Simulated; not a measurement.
# MoHO+ (septet): one geometry, many settings at a displaced geometry (v2)

Aim: run MoHO+ (septet) at one geometry under a spread of methods and options, and see what each costs and gives.

Computed with an electronic-structure code, Gaussian basis. Level: the settings change from run to run.

26 further runs of the same task are left out: 9 for a known fault of the program, 8 that didn't finish, 9 set aside as unsound or not needed.

**1. The geometry**

The geometry is a PBE0/def2-TZVP stationary point (not a proven minimum) with its atoms shifted at random (size 0.100 Å). No spin-orbit coupling is included. Elements past krypton take def2 core potentials.

3 atoms, charge 1, spin multiplicity 7.

Atoms are counted from 1 here; the program's logs count them from 0.

Bond lengths: Mo1–O2 2.323 Å, O2–H3 0.988 Å. Angles: Mo1–O2–H3 171.2°.

**2. MP2 on ROHF/def2-SVP**

Contents of in.yaml:

```yaml
crystal:
  periodic: [false, false, false]
  atoms:
    - {symbol: Mo, position_ang: [0.084376, 0.005225, 1.872698]}
    - {symbol: O, position_ang: [-0.080498, 0.013599, -0.444209]}
    - {symbol: H, position_ang: [-0.003878, -0.018825, -1.428489]}
basis:
  gaussian: {orbitals: def2-SVP}
total_charge: 1
magnetization: {spin_polarized: false, initial_magnetization: 6}
correlation: {method: mp2, electrons: valence}
```

Command:

```bash
dft run in.yaml --threads 1 --pin off --events-out ev --progress --plain --max-ram 2393MiB
```

Output:

```text
Functional definition: HF
  name "HF"
  cite "Fock, Z. Phys. 61, 126 (1930) doi:10.1007/BF01340294"
  parent pbe
  exchange = exact_x
  correlation = 0
508 factors; integrals over basis functions are off by at most 1.2e-3 eV
mean field evaluation 1: about -3879.5284 eV, gradient 2.9e1 eV
mean field evaluation 2: about -3879.5956 eV, gradient 2.9e1 eV
mean field evaluation 4: about -3881.6430 eV, gradient 2.5e0 eV
mean field evaluation 8: about -3881.8382 eV, gradient 1.1e0 eV
mean field evaluation 16: about -3881.9353 eV, gradient 2.2e-5 eV
mean field evaluation 32: about -3880.3452 eV, gradient 1.6e0 eV
mean field evaluation 64: about -3881.9351 eV, gradient 1.6e-1 eV
mean field evaluation 96: about -3881.9251 eV, gradient 7.0e-5 eV
mean field evaluation 128: about -3880.0526 eV, gradient 1.8e0 eV
mean field evaluation 160: about -3881.9344 eV, gradient 2.2e-1 eV
mean field -3881.93525412 eV, -142.6584893185 hartree, gradient 3.0e-6 eV, S^2 12.000000; 12 other end points of the search recorded, 0 dependent functions left out
mean field evaluation 192: about -3882.0881 eV, gradient 1.5e-2 eV
mean field evaluation 224: about -3881.9149 eV, gradient 3.2e0 eV
mean field evaluation 256: about -3882.0750 eV, gradient 1.8e-1 eV
mean field evaluation 288: about -3882.0879 eV, gradient 2.2e-1 eV
mean field evaluation 320: about -3880.4200 eV, gradient 1.4e0 eV
1 core orbitals not correlated: weight in the atoms' cores, before any rotation towards them, 1.000 or more for the frozen orbitals, at most 0.000 for the correlated occupied ones
reference -3881.93525412 eV, -142.6584893185 hartree; 13, 7 occupied and 36, 42 virtual orbitals, 508 factors
second order -9.11906702 eV of doubles, -0.10915745 eV of singles
Total energy: -3891.16347859 eV, -142.9976203127 hartree
```

Wall time 2.6 s (1 thread of Arm Neoverse V2, shared host).

**3. MP2 on UHF/def2-SVP**

Changes to in.yaml since step 2:

```diff
@@ -9,3 +9,6 @@
 total_charge: 1
-magnetization: {spin_polarized: false, initial_magnetization: 6}
-correlation: {method: mp2, electrons: valence}
+magnetization: {spin_polarized: true, initial_magnetization: 6}
+hamiltonian: {pseudopotentials: {relativity: none}}
+correlation: {method: mp2, electrons: outside_noble_gas}
+accuracy: high
+output: {forces: true}
```

Same command.

Output:

```text
Functional definition: HF
  name "HF"
  cite "Fock, Z. Phys. 61, 126 (1930) doi:10.1007/BF01340294"
  parent pbe
  exchange = exact_x
  correlation = 0
953 factors; integrals over basis functions are off by at most 2.7e-9 eV
mean field evaluation 1: about -3879.2351 eV, gradient 2.2e1 eV
mean field evaluation 2: about -3879.3295 eV, gradient 2.1e1 eV
mean field evaluation 4: about -3881.4731 eV, gradient 2.5e0 eV
mean field evaluation 8: about -3882.0094 eV, gradient 6.8e-1 eV
mean field evaluation 16: about -3882.0883 eV, gradient 2.7e-6 eV
mean field evaluation 32: about -3882.0779 eV, gradient 1.2e-4 eV
mean field evaluation 64: about -3882.0779 eV, gradient 2.0e-8 eV
mean field evaluation 96: about -3882.0878 eV, gradient 4.7e-2 eV
mean field evaluation 128: about -3882.0832 eV, gradient 6.1e-2 eV
mean field evaluation 160: about -3882.0752 eV, gradient 1.8e-1 eV
mean field evaluation 192: about -3877.6860 eV, gradient 2.3e1 eV
mean field evaluation 224: about -3882.0872 eV, gradient 3.5e-1 eV
mean field evaluation 256: about -3882.0883 eV, gradient 1.4e-6 eV
mean field -3882.08827111 eV, -142.6641125894 hartree, gradient 2.5e-8 eV, S^2 12.006868; 13 other end points of the search recorded, 0 dependent functions left out
5 core orbitals not correlated: weight in the atoms' cores, before any rotation towards them, 0.998 or more for the frozen orbitals, at most 0.001 for the correlated occupied ones
reference -3882.08827111 eV, -142.6641125894 hartree; 9, 3 occupied and 36, 42 virtual orbitals, 953 factors
second order -5.24548898 eV of doubles, -0.00000000 eV of singles
the calculation of the forces begins
Total energy: -3887.33376009 eV, -142.8568807539 hartree
Atom 0 at     0.084376     0.005225     1.872698 Å, force     0.046870    -0.005616     0.424956 eV/Å
Atom 1 at    -0.080498     0.013599    -0.444209 Å, force    -0.045606    -0.001881    -0.944049 eV/Å
Atom 2 at    -0.003878    -0.018825    -1.428489 Å, force    -0.001264     0.007496     0.519094 eV/Å
Dipole moment:     0.038831    -0.013200    -0.265358 e Å
```

Wall time 3.9 s (1 thread of Arm Neoverse V2, shared host).

From the report: ⟨S²⟩ of the determinant 12.007 (pure septet: 12.00).

**4. HF/def2-SVP**

Contents of in.yaml:

```yaml
crystal:
  periodic: [false, false, false]
  atoms:
    - {symbol: Mo, position_ang: [0.084376, 0.005225, 1.872698]}
    - {symbol: O, position_ang: [-0.080498, 0.013599, -0.444209]}
    - {symbol: H, position_ang: [-0.003878, -0.018825, -1.428489]}
basis:
  gaussian: {orbitals: def2-SVP}
total_charge: 1
magnetization: {spin_polarized: false, initial_magnetization: 6}
hamiltonian: {xc: hf, pseudopotentials: {relativity: scalar}}
output: {orbitals: {seedname: orbitals}}
```

Launched as before.

Output:

```text
Functional definition: HF
  name "HF"
  cite "Fock, Z. Phys. 61, 126 (1930) doi:10.1007/BF01340294"
  parent pbe
  exchange = exact_x
  correlation = 0
508 factors; integrals over basis functions are off by at most 1.2e-3 eV
mean field evaluation 1: about -3880.8568 eV, gradient 2.9e1 eV
mean field evaluation 2: about -3880.9239 eV, gradient 2.9e1 eV
mean field evaluation 4: about -3882.9737 eV, gradient 2.5e0 eV
mean field evaluation 8: about -3883.1700 eV, gradient 1.1e0 eV
mean field evaluation 16: about -3883.2683 eV, gradient 2.6e-5 eV
mean field evaluation 32: about -3880.2124 eV, gradient 1.4e1 eV
mean field evaluation 64: about -3883.2581 eV, gradient 1.4e-2 eV
mean field evaluation 96: about -3879.0243 eV, gradient 3.1e1 eV
mean field evaluation 128: about -3880.1578 eV, gradient 1.4e1 eV
mean field evaluation 160: about -3881.4682 eV, gradient 4.8e-1 eV
mean field evaluation 192: about -3883.2595 eV, gradient 2.5e-2 eV
mean field evaluation 224: about -3883.2683 eV, gradient 2.1e-5 eV
mean field -3883.26832516 eV, -142.7074787757 hartree, gradient 4.4e-6 eV, S^2 12.000000; 4 other end points of the search recorded, 0 dependent functions left out
reference -3883.26832516 eV, -142.7074787757 hartree; 14, 8 occupied and 36, 42 virtual orbitals, 508 factors
Total energy: -3883.26832516 eV, -142.7074787757 hartree
Relativity: scalar
```

Run time: 1.1 s. Hardware: 1 thread of Arm Neoverse V2, shared host.

**5. CCSD on ROHF/def2-SVP**

Changes to in.yaml since step 4:

```diff
@@ -10,3 +10,3 @@
 magnetization: {spin_polarized: false, initial_magnetization: 6}
-hamiltonian: {xc: hf, pseudopotentials: {relativity: scalar}}
-output: {orbitals: {seedname: orbitals}}
+correlation: {method: ccsd, electrons: outside_noble_gas, diis_vectors: 4}
+output: {forces: true}
```

The command is unchanged.

Output:

```text
Functional definition: HF
  name "HF"
  cite "Fock, Z. Phys. 61, 126 (1930) doi:10.1007/BF01340294"
  parent pbe
  exchange = exact_x
  correlation = 0
508 factors; integrals over basis functions are off by at most 1.2e-3 eV
mean field evaluation 1: about -3879.5284 eV, gradient 2.9e1 eV
mean field evaluation 2: about -3879.5956 eV, gradient 2.9e1 eV
mean field evaluation 4: about -3881.6430 eV, gradient 2.5e0 eV
mean field evaluation 8: about -3881.8382 eV, gradient 1.1e0 eV
mean field evaluation 16: about -3881.9353 eV, gradient 2.2e-5 eV
mean field evaluation 32: about -3881.9157 eV, gradient 7.3e-1 eV
mean field evaluation 64: about -3881.9251 eV, gradient 3.3e-6 eV
mean field evaluation 96: about -3881.9344 eV, gradient 2.4e-2 eV
mean field evaluation 128: about -3881.9251 eV, gradient 4.6e-3 eV
mean field evaluation 160: about -3880.0643 eV, gradient 1.8e0 eV
mean field evaluation 192: about -3878.2990 eV, gradient 1.5e1 eV
mean field evaluation 224: about -3880.3535 eV, gradient 1.2e-2 eV
mean field evaluation 256: about -3880.4587 eV, gradient 1.5e-2 eV
mean field evaluation 288: about -3880.4464 eV, gradient 7.6e-3 eV
mean field evaluation 320: about -3880.2905 eV, gradient 6.7e-4 eV
mean field evaluation 352: about -3880.2774 eV, gradient 2.5e-2 eV
mean field evaluation 384: about -3880.1458 eV, gradient 4.2e-4 eV
mean field evaluation 416: about -3880.1320 eV, gradient 1.3e0 eV
mean field evaluation 448: about -3880.1338 eV, gradient 2.0e-4 eV
mean field evaluation 480: about -3881.8333 eV, gradient 2.0e0 eV
mean field evaluation 512: about -3881.8275 eV, gradient 1.1e0 eV
mean field evaluation 544: about -3880.3545 eV, gradient 2.3e-2 eV
mean field evaluation 576: about -3880.1338 eV, gradient 4.7e-1 eV
mean field evaluation 608: about -3880.1412 eV, gradient 2.8e-1 eV
mean field evaluation 640: about -3880.1357 eV, gradient 2.5e-2 eV
mean field evaluation 672: about -3880.2771 eV, gradient 3.4e-2 eV
mean field evaluation 704: about -3881.9353 eV, gradient 2.1e-3 eV
mean field evaluation 736: about -3880.4360 eV, gradient 5.5e-1 eV
mean field evaluation 768: about -3880.4580 eV, gradient 4.1e-2 eV
mean field evaluation 800: about -3880.2852 eV, gradient 1.5e-1 eV
mean field evaluation 832: about -3880.3556 eV, gradient 5.5e-2 eV
mean field evaluation 864: about -3880.1358 eV, gradient 2.9e-1 eV
mean field evaluation 896: about -3880.1346 eV, gradient 4.0e-2 eV
mean field -3881.93525412 eV, -142.6584893185 hartree, gradient 3.0e-6 eV, S^2 12.000000; 23 other end points of the search recorded, 0 dependent functions left out
mean field evaluation 928: about -3882.0761 eV, gradient 3.7e-1 eV
mean field evaluation 960: about -3881.3233 eV, gradient 4.4e0 eV
mean field evaluation 992: about -3882.0880 eV, gradient 4.4e-2 eV
mean field evaluation 1024: about -3882.0852 eV, gradient 4.8e-2 eV
mean field evaluation 1056: about -3880.2825 eV, gradient 1.4e0 eV
determinant -3881.93525412 eV, -142.6584893185 hartree, with singles and doubles -3887.85656946 eV, -142.8760936439 hartree
determinant -3881.92509683 eV, -142.6581160452 hartree, with singles and doubles -3887.84510380 eV, -142.8756722886 hartree
determinant -3880.45879035 eV, -142.6042302758 hartree, with singles and doubles -3886.24717771 eV, -142.8169495878 hartree
determinant -3880.44642738 eV, -142.6037759453 hartree, with singles and doubles -3886.23300517 eV, -142.8164287565 hartree
determinant -3880.35352256 eV, -142.6003617560 hartree, with singles and doubles -3886.10973929 eV, -142.8118988192 hartree
determinant -3880.34555444 eV, -142.6000689329 hartree, with singles and doubles -3886.10150625 eV, -142.8115962604 hartree
determinant -3880.29051196 eV, -142.5980461592 hartree, with singles and doubles -3886.03550178 eV, -142.8091706410 hartree
determinant -3880.27711083 eV, -142.5975536768 hartree, with singles and doubles -3886.02096908 eV, -142.8086365742 hartree
determinant -3880.14582724 eV, -142.5927290937 hartree, with singles and doubles -3885.89525935 eV, -142.8040168268 hartree
determinant -3880.14459201 eV, -142.5926836998 hartree, with singles and doubles -3885.89415481 eV, -142.8039762356 hartree
determinant -3880.13525816 eV, -142.5923406873 hartree, with singles and doubles -3885.88389964 eV, -142.8035993650 hartree
determinant -3880.13382978 eV, -142.5922881953 hartree, with singles and doubles -3885.88261797 eV, -142.8035522644 hartree
determinant -3881.93525412 eV, -142.6584893185 hartree, with singles and doubles -3887.85710305 eV, -142.8761132530 hartree
determinant -3881.92509683 eV, -142.6581160452 hartree, with singles and doubles -3887.84561007 eV, -142.8756908936 hartree
5 core orbitals not correlated: weight in the atoms' cores, before any rotation towards them, 0.998 or more for the frozen orbitals, at most 0.001 for the correlated occupied ones
reference -3881.93525412 eV, -142.6584893185 hartree; 9, 3 occupied and 36, 42 virtual orbitals, 508 factors
second order -5.28339266 eV of doubles, -0.07739828 eV of singles
cycle   1  -5.92185095 eV  change   -2.0e-6 eV  update   3.6e-6
cycle   2  -5.92185036 eV  change    5.9e-7 eV  update   2.6e-6
cycle   3  -5.92184973 eV  change    6.2e-7 eV  update   1.8e-6
cycle   4  -5.92184938 eV  change    3.5e-7 eV  update   8.7e-7
cycle   5  -5.92184941 eV  change   -3.4e-8 eV  update   4.0e-7
cycle   6  -5.92184953 eV  change   -1.2e-7 eV  update   2.2e-7
cycle   7  -5.92184968 eV  change   -1.5e-7 eV  update   1.4e-7
cycle   8  -5.92184968 eV  change    5.1e-9 eV  update   6.1e-8
cycle   9  -5.92184968 eV  change   -2.0e-9 eV  update   3.5e-8
cycle  10  -5.92184969 eV  change   -4.8e-9 eV  update   2.3e-8
cycle  11  -5.92184967 eV  change    2.0e-8 eV  update   1.6e-8
cycle  12  -5.92184965 eV  change    1.3e-8 eV  update   1.3e-8
cycle  13  -5.92184965 eV  change    1.2e-9 eV  update   1.1e-8
cycle  14  -5.92184965 eV  change    2.9e-9 eV  update   8.5e-9
cycle  15  -5.92184965 eV  change   -3.6e-9 eV  update   7.5e-9
cycle  16  -5.92184965 eV  change    2.0e-9 eV  update   7.0e-9
cycle  17  -5.92184965 eV  change   7.9e-10 eV  update   5.5e-9
cycle  18  -5.92184965 eV  change    1.0e-9 eV  update   4.9e-9
the calculation of the forces begins
the multipliers restart with 30 DIIS vectors
Total energy: -3887.85710377 eV, -142.8761132792 hartree
Atom 0 at     0.084376     0.005225     1.872698 Å, force     0.049519    -0.006140     0.434027 eV/Å
Atom 1 at    -0.080498     0.013599    -0.444209 Å, force    -0.058933     0.002324    -0.876516 eV/Å
Atom 2 at    -0.003878    -0.018825    -1.428489 Å, force     0.009415     0.003816     0.442489 eV/Å
Dipole moment:     0.038227    -0.012996    -0.261338 e Å
```

Wall time 37 s (1 thread of Arm Neoverse V2, shared host).

From the report: correlation -5.9218 eV; T1 0.012; largest double amplitude 0.04.

**6. All runs side by side**

```csv
level,correlated,functions,energy (eV),time
MP2 on ROHF/def2-SVP,valence,50,-3891.1635,2.6 s
MP2 on UHF/def2-SVP,outside noble gas,50,-3887.3338,3.9 s
HF/def2-SVP (relativity set),,50,-3883.2683,1.1 s
CCSD on ROHF/def2-SVP,outside noble gas,50,-3887.8571,37 s
```

**7. Outcome**

| quantity | value |
| --- | --- |
| runs | 4 |
| quickest | HF/def2-SVP (relativity set), 1.1 s |
| slowest | CCSD on ROHF/def2-SVP, 37 s |

Total energies in different bases, with other cores or another treatment of relativity can't be set against each other. CCSD on ROHF/def2-SVP took 32 times as long as HF/def2-SVP (relativity set); the jobs differ in more than the method.
